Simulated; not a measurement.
**AsH+ (doublet): the correlation ladder at distance As1–H2 = 2.817 Å, cc-pVTZ**

How much of the correlation energy of AsH+ (doublet) does each wave-function method recover here?

The runs use an electronic-structure code, Gaussian basis; cc-pVTZ, core rule «outside noble gas», up to 14 orbitals frozen.

The runs, in order: UHF; CCSD(T) on ROHF; CCSD(T) on UHF; BCCD(T) on ROHF; CISD; CCSDT(Q) on ROHF; CCSDT(Q) on UHF; CASSCF and MRCISD+Q, 3 electrons in 3 orbitals; CASSCF and NEVPT2, 3 electrons in 3 orbitals; CASSCF and MRCISD+Q, 5 electrons in 5 orbitals; CASSCF and NEVPT2, 5 electrons in 5 orbitals; Full CI.

16 further runs of the same task are left out: 13 that didn't finish, 3 set aside as unsound or not needed.

### Step 1. The system

The geometry derives from a PBE0/def2-TZVP stationary point (not a proven minimum). One bond is set to the value named and the two fragments are kept rigid. No spin-orbit coupling is included. The filled d shell of As may be among the frozen orbitals whatever the setting's name suggests; the logs give the count.

2 atoms, charge 1, spin multiplicity 2.

Atoms are counted from 1 here; the program's logs count them from 0.

No contacts short enough for the rule that draws bonds.

In the tables R marks a restricted open-shell determinant and U an unrestricted one; 'pair' is the active space of 3 electrons in 3 orbitals; 'valence' is the active space of 5 electrons in 5 orbitals; energies count from the table's Hartree-Fock row.

### Step 2. UHF

File in.yaml:

```yaml
crystal:
  periodic: [false, false, false]
  atoms:
    - {symbol: As, position_ang: [0.000000, 0.000000, 0.000000]}
    - {symbol: H, position_ang: [0.000000, 0.000000, 2.817000]}
basis:
  gaussian: {orbitals: cc-pVTZ}
total_charge: 1
magnetization: {spin_polarized: true, initial_magnetization: 1}
hamiltonian: {xc: hf}
output: {orbitals: {seedname: orbitals}}
```

Started as:

```bash
dft run in.yaml --threads 1 --pin off --events-out ev --progress --plain --max-ram 2393MiB
```

Log:

```text
Functional definition: HF
  name "HF"
  cite "Fock, Z. Phys. 61, 126 (1930) doi:10.1007/BF01340294"
  parent pbe
  exchange = exact_x
  correlation = 0
353 factors; integrals over basis functions are off by at most 1.8e-3 eV
mean field evaluation 1: about -60798.6322 eV, gradient 6.2e0 eV
mean field evaluation 2: about -60798.6308 eV, gradient 6.2e0 eV
mean field evaluation 4: about -60798.9572 eV, gradient 1.4e0 eV
mean field evaluation 8: about -60798.9183 eV, gradient 2.5e-2 eV
mean field evaluation 16: about -60800.9588 eV, gradient 1.3e-5 eV
mean field evaluation 32: about -60800.9795 eV, gradient 3.5e-2 eV
mean field evaluation 64: about -60800.9703 eV, gradient 4.3e-2 eV
mean field evaluation 96: about -60800.5695 eV, gradient 3.8e-1 eV
mean field evaluation 128: about -60800.6591 eV, gradient 2.9e0 eV
mean field evaluation 160: about -60798.9177 eV, gradient 4.4e-5 eV
mean field -60800.97958450 eV, -2234.3947873463 hartree, gradient 6.1e-7 eV, S^2 1.762144; 6 other end points of the search recorded, 0 dependent functions left out
reference -60800.97958450 eV, -2234.3947873463 hartree; 17, 16 occupied and 40, 41 virtual orbitals, 353 factors
Total energy: -60800.97958450 eV, -2234.3947873463 hartree
```

Run time: 1.6 s. Hardware: 1 thread of Arm Neoverse V2, shared host.

From the report: ⟨S²⟩ of the determinant 1.762 (pure doublet: 0.75). The determinant is far from a pure spin state, so its energy mixes those of several spin states (harmless only where they are near-degenerate, as at dissociation).

### Step 3. CCSD(T) on ROHF

File in.yaml:

```yaml
crystal:
  periodic: [false, false, false]
  atoms:
    - {symbol: As, position_ang: [0.000000, 0.000000, 0.000000]}
    - {symbol: H, position_ang: [0.000000, 0.000000, 2.817000]}
basis:
  gaussian: {orbitals: cc-pVTZ}
total_charge: 1
magnetization: {spin_polarized: false, initial_magnetization: 1}
correlation: {method: ccsd_t, electrons: outside_noble_gas}
```

Same command.

Log (excerpt; [...] marks lines left out):

```text
Functional definition: HF
  name "HF"
  cite "Fock, Z. Phys. 61, 126 (1930) doi:10.1007/BF01340294"
  parent pbe
[...]
353 factors; integrals over basis functions are off by at most 1.8e-3 eV
[...]
mean field -60798.96780412 eV, -2234.3208557808 hartree, gradient 9.2e-6 eV, S^2 0.750000; 9 other end points of the search recorded, 0 dependent functions left out
[...]
determinant -60798.96780412 eV, -2234.3208557808 hartree, with singles and doubles -60801.66774274 eV, -2234.4200766949 hartree
determinant -60798.80404806 eV, -2234.3148378567 hartree, with singles and doubles -60802.90946180 eV, -2234.4657090289 hartree
determinant -60798.62092293 eV, -2234.3081081321 hartree, with singles and doubles -60801.45937822 eV, -2234.4124194402 hartree
determinant -60798.96780412 eV, -2234.3208557808 hartree, with singles and doubles -60801.71412518 eV, -2234.4217812184 hartree
determinant -60798.80404806 eV, -2234.3148378567 hartree, with singles and doubles -60802.86890086 eV, -2234.4642184418 hartree
determinant -60798.80404806 eV, -2234.3148378567 hartree, with singles and doubles -60802.93909764 eV, -2234.4667981257 hartree
unrestricted determinant -60800.97958450 eV, -2234.3947873463 hartree, S^2 1.7621
14 core orbitals not correlated: weight in the atoms' cores, before any rotation towards them, 1.000 or more for the frozen orbitals, at most 0.000 for the correlated occupied ones
reference -60798.80404806 eV, -2234.3148378567 hartree; 3, 2 occupied and 40, 41 virtual orbitals, 353 factors
second order -2.80962776 eV of doubles, -0.07634963 eV of singles
cycle   1  -4.13505354 eV  change   -4.0e-6 eV  update   1.7e-4
[...]
cycle   6  -4.13505520 eV  change    1.9e-6 eV  update   3.4e-6
perturbative correction -0.21537252 eV, -0.0079147941 hartree
WARN: these amplitudes may be one of several solutions (largest doubles amplitude 0.41, level shift 2.29 eV)
Total energy: -60803.15447578 eV, -2234.4747131266 hartree
```

It took 7 s on 1 thread of Arm Neoverse V2, shared host.

From the report: correlation -4.3504 eV; T1 0.110; largest double amplitude 0.41. The report flags that the cluster equations may have other roots.

### Step 4. CCSD(T) on UHF

in.yaml, as its differences from that of step 3:

```diff
@@ -8,3 +8,3 @@
 total_charge: 1
-magnetization: {spin_polarized: false, initial_magnetization: 1}
+magnetization: {spin_polarized: true, initial_magnetization: 1}
 correlation: {method: ccsd_t, electrons: outside_noble_gas}
```

Launched as before.

Log (excerpt; [...] marks lines left out):

```text
Functional definition: HF
  name "HF"
  cite "Fock, Z. Phys. 61, 126 (1930) doi:10.1007/BF01340294"
  parent pbe
[...]
353 factors; integrals over basis functions are off by at most 1.8e-3 eV
[...]
mean field -60800.97958450 eV, -2234.3947873463 hartree, gradient 1.5e-9 eV, S^2 1.762144; 17 other end points of the search recorded, 0 dependent functions left out
determinant -60800.97958450 eV, -2234.3947873463 hartree, with singles and doubles -60802.94413256 eV, -2234.4669831559 hartree
determinant -60800.95882267 eV, -2234.3940243629 hartree, with singles and doubles -60803.00820325 eV, -2234.4693377104 hartree
determinant -60800.58099802 eV, -2234.3801395632 hartree, with singles and doubles -60802.59538923 eV, -2234.4541670747 hartree
determinant -60800.55707036 eV, -2234.3792602380 hartree, with singles and doubles -60802.66474381 eV, -2234.4567158086 hartree
[...]
determinant -60800.97958450 eV, -2234.3947873463 hartree, with singles and doubles -60802.93007699 eV, -2234.4664666233 hartree
determinant -60800.95882267 eV, -2234.3940243629 hartree, with singles and doubles -60803.01856507 eV, -2234.4697185002 hartree
determinant -60800.58099802 eV, -2234.3801395632 hartree, with singles and doubles -60802.59160748 eV, -2234.4540280979 hartree
determinant -60800.55707036 eV, -2234.3792602380 hartree, with singles and doubles -60802.74598183 eV, -2234.4597012509 hartree
14 core orbitals not correlated: weight in the atoms' cores, before any rotation towards them, 1.000 or more for the frozen orbitals, at most 0.000 for the correlated occupied ones
reference -60800.95882267 eV, -2234.3940243629 hartree; 3, 2 occupied and 40, 41 virtual orbitals, 353 factors
second order -1.53622077 eV of doubles, -0.00000000 eV of singles
cycle   1  -2.05974129 eV  change    1.1e-6 eV  update   2.5e-6
perturbative correction -0.07970379 eV, -0.0029290602 hartree
Total energy: -60803.09826774 eV, -2234.4726475193 hartree
```

Wall time 10 s (1 thread of Arm Neoverse V2, shared host).

From the report: ⟨S²⟩ of the determinant 1.670 (pure doublet: 0.75); correlation -2.1394 eV; T1 0.042; largest double amplitude 0.19. The determinant is far from a pure spin state, so its energy mixes those of several spin states (harmless only where they are near-degenerate, as at dissociation).

### Step 5. BCCD(T) on ROHF

in.yaml, as its differences from that of step 4:

```diff
@@ -8,3 +8,3 @@
 total_charge: 1
-magnetization: {spin_polarized: true, initial_magnetization: 1}
-correlation: {method: ccsd_t, electrons: outside_noble_gas}
+magnetization: {spin_polarized: false, initial_magnetization: 1}
+correlation: {method: bccd_t, electrons: outside_noble_gas}
```

Same command.

Log (excerpt; [...] marks lines left out):

```text
Functional definition: HF
  name "HF"
  cite "Fock, Z. Phys. 61, 126 (1930) doi:10.1007/BF01340294"
  parent pbe
[...]
353 factors; integrals over basis functions are off by at most 1.8e-3 eV
[...]
mean field -60798.96780412 eV, -2234.3208557808 hartree, gradient 9.2e-6 eV, S^2 0.750000; 9 other end points of the search recorded, 0 dependent functions left out
[...]
determinant -60798.96780412 eV, -2234.3208557808 hartree, with singles and doubles -60801.66774274 eV, -2234.4200766949 hartree
determinant -60798.80404806 eV, -2234.3148378567 hartree, with singles and doubles -60802.90946180 eV, -2234.4657090289 hartree
determinant -60798.62092293 eV, -2234.3081081321 hartree, with singles and doubles -60801.45937822 eV, -2234.4124194402 hartree
determinant -60798.96780412 eV, -2234.3208557808 hartree, with singles and doubles -60801.71412518 eV, -2234.4217812184 hartree
determinant -60798.80404806 eV, -2234.3148378567 hartree, with singles and doubles -60802.86890086 eV, -2234.4642184418 hartree
determinant -60798.80404806 eV, -2234.3148378567 hartree, with singles and doubles -60802.93909764 eV, -2234.4667981257 hartree
unrestricted determinant -60800.97958450 eV, -2234.3947873463 hartree, S^2 1.7621
14 core orbitals not correlated: weight in the atoms' cores, before any rotation towards them, 1.000 or more for the frozen orbitals, at most 0.000 for the correlated occupied ones
reference -60798.80404806 eV, -2234.3148378567 hartree; 3, 2 occupied and 40, 41 virtual orbitals, 353 factors
second order -2.80962776 eV of doubles, -0.07634963 eV of singles
cycle   1  -4.23378942 eV  change   -9.9e-2 eV  update   3.9e-2
[...]
cycle  21  -4.20431501 eV  change    4.1e-7 eV  update   7.7e-7
perturbative correction -0.09185852 eV, -0.0033757383 hartree
WARN: these amplitudes may be one of several solutions (largest doubles amplitude 0.21, level shift 2.29 eV)
Total energy: -60803.10022158 eV, -2234.4727193216 hartree
```

It took 7.5 s on 1 thread of Arm Neoverse V2, shared host.

From the report: correlation -4.2962 eV; largest double amplitude 0.21. The report flags that the cluster equations may have other roots.

### Step 6. CISD

in.yaml, as its differences from that of step 5:

```diff
@@ -9,2 +9,2 @@
 magnetization: {spin_polarized: false, initial_magnetization: 1}
-correlation: {method: bccd_t, electrons: outside_noble_gas}
+correlation: {active_space: {ras: {orbitals: [2, 1, 40], electrons: 5, max_holes: 2, max_particles: 2}, fixed_orbitals: true}}
```

Same command.

Log (excerpt; [...] marks lines left out):

```text
Functional definition: HF
  name "HF"
  cite "Fock, Z. Phys. 61, 126 (1930) doi:10.1007/BF01340294"
  parent pbe
[...]
353 factors; integrals over basis functions are off by at most 1.8e-3 eV
[...]
mean field -60798.96780412 eV, -2234.3208557808 hartree, gradient 9.2e-6 eV, S^2 0.750000; 9 other end points of the search recorded, 0 dependent functions left out
reference -60798.96780412 eV, -2234.3208557808 hartree; 17, 16 occupied and 40, 41 virtual orbitals, 353 factors
state -60802.12502666 eV, -2234.4368815690 hartree
Total energy: -60802.12502666 eV, -2234.4368815690 hartree
```

Run time: 1.9 s. Hardware: 1 thread of Arm Neoverse V2, shared host.

From the report: 4,953 determinants.

### Step 7. CCSDT(Q) on ROHF

in.yaml, as its differences from that of step 6:

```diff
@@ -9,2 +9,2 @@
 magnetization: {spin_polarized: false, initial_magnetization: 1}
-correlation: {active_space: {ras: {orbitals: [2, 1, 40], electrons: 5, max_holes: 2, max_particles: 2}, fixed_orbitals: true}}
+correlation: {method: ccsdt_q, electrons: outside_noble_gas}
```

Same command.

Log (excerpt; [...] marks lines left out):

```text
Functional definition: HF
  name "HF"
  cite "Fock, Z. Phys. 61, 126 (1930) doi:10.1007/BF01340294"
  parent pbe
[...]
556 factors; integrals over basis functions are off by at most 1.6e-7 eV
[...]
mean field -60798.96780831 eV, -2234.3208559350 hartree, gradient 5.8e-6 eV, S^2 0.750000; 7 other end points of the search recorded, 0 dependent functions left out
[...]
determinant -60798.96780831 eV, -2234.3208559350 hartree, with singles and doubles -60801.66776075 eV, -2234.4200773571 hartree
determinant -60798.80403717 eV, -2234.3148374565 hartree, with singles and doubles -60802.90946258 eV, -2234.4657090575 hartree
determinant -60798.62093419 eV, -2234.3081085462 hartree, with singles and doubles -60801.45939362 eV, -2234.4124200061 hartree
determinant -60798.96780831 eV, -2234.3208559350 hartree, with singles and doubles -60801.71413545 eV, -2234.4217815956 hartree
determinant -60798.80403717 eV, -2234.3148374565 hartree, with singles and doubles -60802.86889038 eV, -2234.4642180567 hartree
determinant -60798.80403717 eV, -2234.3148374565 hartree, with singles and doubles -60802.93909630 eV, -2234.4667980766 hartree
unrestricted determinant -60800.97959012 eV, -2234.3947875527 hartree, S^2 1.7621
14 core orbitals not correlated: weight in the atoms' cores, before any rotation towards them, 1.000 or more for the frozen orbitals, at most 0.000 for the correlated occupied ones
reference -60798.80403717 eV, -2234.3148374565 hartree; 3, 2 occupied and 40, 41 virtual orbitals, 556 factors
second order -2.80966625 eV of doubles, -0.07634992 eV of singles
cycle   1  -4.13506144 eV  change   -2.3e-6 eV  update   4.8e-2
[...]
cycle  24  -4.37904441 eV  change   -2.8e-7 eV  update   2.5e-7
perturbative correction -0.01417979 eV, -0.0005210976 hartree
WARN: these amplitudes may be one of several solutions (largest doubles amplitude 0.48, level shift 2.29 eV)
Total energy: -60803.19726137 eV, -2234.4762854680 hartree
```

It took 27 s on 1 thread of Arm Neoverse V2, shared host.

From the report: correlation -4.3932 eV; T1 0.082; largest double amplitude 0.48. The report flags that the cluster equations may have other roots.

### Step 8. CCSDT(Q) on UHF

in.yaml, as its differences from that of step 7:

```diff
@@ -8,3 +8,3 @@
 total_charge: 1
-magnetization: {spin_polarized: false, initial_magnetization: 1}
+magnetization: {spin_polarized: true, initial_magnetization: 1}
 correlation: {method: ccsdt_q, electrons: outside_noble_gas}
```

Same command.

Log (excerpt; [...] marks lines left out):

```text
Functional definition: HF
  name "HF"
  cite "Fock, Z. Phys. 61, 126 (1930) doi:10.1007/BF01340294"
  parent pbe
[...]
556 factors; integrals over basis functions are off by at most 1.6e-7 eV
[...]
mean field -60800.97959012 eV, -2234.3947875527 hartree, gradient 2.9e-6 eV, S^2 1.762144; 20 other end points of the search recorded, 0 dependent functions left out
determinant -60800.97959012 eV, -2234.3947875527 hartree, with singles and doubles -60802.94411297 eV, -2234.4669824357 hartree
determinant -60800.95882597 eV, -2234.3940244843 hartree, with singles and doubles -60803.00844714 eV, -2234.4693466731 hartree
determinant -60800.58100435 eV, -2234.3801397960 hartree, with singles and doubles -60802.59554502 eV, -2234.4541727999 hartree
determinant -60800.55707429 eV, -2234.3792603824 hartree, with singles and doubles -60802.66490524 eV, -2234.4567217409 hartree
[...]
determinant -60800.95882597 eV, -2234.3940244843 hartree, with singles and doubles -60803.01856434 eV, -2234.4697184731 hartree
determinant -60800.58100435 eV, -2234.3801397960 hartree, with singles and doubles -60802.59161422 eV, -2234.4540283458 hartree
determinant -60800.55707429 eV, -2234.3792603824 hartree, with singles and doubles -60802.74597920 eV, -2234.4597011541 hartree
14 core orbitals not correlated: weight in the atoms' cores, before any rotation towards them, 1.000 or more for the frozen orbitals, at most 0.000 for the correlated occupied ones
reference -60800.95882597 eV, -2234.3940244843 hartree; 3, 2 occupied and 40, 41 virtual orbitals, 556 factors
second order -1.53622510 eV of doubles, -0.00000000 eV of singles
cycle   1  -1.85239681 eV  change   -3.2e-1 eV  update   5.1e-2
[...]
cycle  27  -2.22987479 eV  change    2.6e-7 eV  update   1.8e-7
perturbative correction -0.00885014 eV, -0.0003252365 hartree
Total energy: -60803.19755090 eV, -2234.4762961080 hartree
```

Wall time 21 s (1 thread of Arm Neoverse V2, shared host).

From the report: ⟨S²⟩ of the determinant 1.670 (pure doublet: 0.75); correlation -2.2387 eV; T1 0.082; largest double amplitude 0.44. The determinant is far from a pure spin state, so its energy mixes those of several spin states (harmless only where they are near-degenerate, as at dissociation).

### Step 9. CASSCF and MRCISD+Q, 3 electrons in 3 orbitals

File in.yaml:

```yaml
crystal:
  periodic: [false, false, false]
  atoms:
    - {symbol: As, position_ang: [0.000000, 0.000000, 0.000000]}
    - {symbol: H, position_ang: [0.000000, 0.000000, 2.817000]}
basis:
  gaussian: {orbitals: cc-pVTZ}
total_charge: 1
magnetization: {spin_polarized: false, initial_magnetization: 1}
correlation: {method: fic_mrcisd_q, electrons: outside_noble_gas, active_space: {window: {electrons: 3, orbitals: 3}}}
```

Launched as before.

Log (excerpt; [...] marks lines left out):

```text
Functional definition: HF
  name "HF"
  cite "Fock, Z. Phys. 61, 126 (1930) doi:10.1007/BF01340294"
  parent pbe
[...]
353 factors; integrals over basis functions are off by at most 1.8e-3 eV
[...]
mean field -60798.96780412 eV, -2234.3208557808 hartree, gradient 9.2e-6 eV, S^2 0.750000; 9 other end points of the search recorded, 0 dependent functions left out
reference -60798.96780412 eV, -2234.3208557808 hartree; 17, 16 occupied and 40, 41 virtual orbitals, 353 factors
state -60801.03366645 eV, -2234.3967748214 hartree
contracted CI cycle   1: correlation 0.00000000 eV, 0.0000000000 hartree, residual 1.02e1 eV
contracted CI cycle   2: correlation -2.00362516 eV, -0.0736318666 hartree, residual 1.58e0 eV
contracted CI cycle   3: correlation -2.06168931 eV, -0.0757656847 hartree, residual 4.57e-1 eV
contracted CI cycle   4: correlation -2.06643028 eV, -0.0759399122 hartree, residual 1.63e-1 eV
[...]
contracted CI cycle  11: correlation -3.49767520 eV, -0.1285371929 hartree, residual 5.46e-3 eV
contracted CI cycle  12: correlation -3.49767590 eV, -0.1285372183 hartree, residual 2.33e-3 eV
contracted CI cycle  13: correlation -3.49767607 eV, -0.1285372246 hartree, residual 1.23e-3 eV
contracted CI cycle  14: correlation -3.49767611 eV, -0.1285372264 hartree, residual 5.88e-4 eV
contracted CI cycle  15: correlation -3.49767612 eV, -0.1285372267 hartree, residual 2.14e-4 eV
state -60799.20378100 eV, -2234.3295277714 hartree; corrected -60803.62380539 eV, -2234.4919606714 hartree
state -60799.20378100 eV, -2234.3295277714 hartree; corrected -60803.62380539 eV, -2234.4919606714 hartree
the orbitals are reached from a further start. From the first start the search ends at -60801.03365646 eV, -2234.3967744541 hartree
WARN: the results are in doubt because another end's mean lies 1.830 eV lower, and its corrected mean 0.411 eV higher
Total energy: -60803.62380539 eV, -2234.4919606714 hartree
In doubt: another end's mean lies 1.830 eV lower, and its corrected mean 0.411 eV higher
```

Run time: 3.5 s. Hardware: 1 thread of Arm Neoverse V2, shared host.

From the report: 4 determinants; active occupations 1.96, 1.00, 0.04. The program marks this result as in doubt; its last lines say why.

### Step 10. CASSCF and NEVPT2, 3 electrons in 3 orbitals

in.yaml, as its differences from that of step 9:

```diff
@@ -9,2 +9,2 @@
 magnetization: {spin_polarized: false, initial_magnetization: 1}
-correlation: {method: fic_mrcisd_q, electrons: outside_noble_gas, active_space: {window: {electrons: 3, orbitals: 3}}}
+correlation: {method: sc_nevpt2, electrons: outside_noble_gas, active_space: {window: {electrons: 3, orbitals: 3}}}
```

Launched as before.

Log (excerpt; [...] marks lines left out):

```text
Functional definition: HF
  name "HF"
  cite "Fock, Z. Phys. 61, 126 (1930) doi:10.1007/BF01340294"
  parent pbe
[...]
353 factors; integrals over basis functions are off by at most 1.8e-3 eV
[...]
mean field -60798.96780412 eV, -2234.3208557808 hartree, gradient 9.2e-6 eV, S^2 0.750000; 9 other end points of the search recorded, 0 dependent functions left out
reference -60798.96780412 eV, -2234.3208557808 hartree; 17, 16 occupied and 40, 41 virtual orbitals, 353 factors
state -60801.03366645 eV, -2234.3967748214 hartree
state -60801.03366645 eV, -2234.3967748214 hartree; corrected -60802.71683455 eV, -2234.4586301080 hartree
state -60799.20378100 eV, -2234.3295277714 hartree
state -60799.20378100 eV, -2234.3295277714 hartree; corrected -60801.53412688 eV, -2234.4151664028 hartree
state -60801.03366645 eV, -2234.3967748214 hartree; corrected -60802.71683455 eV, -2234.4586301080 hartree
Total energy: -60802.71683455 eV, -2234.4586301080 hartree
```

Wall time 3 s (1 thread of Arm Neoverse V2, shared host).

From the report: 5 determinants; active occupations 1.48, 1.00, 0.52.

[end of part 1 of 2]
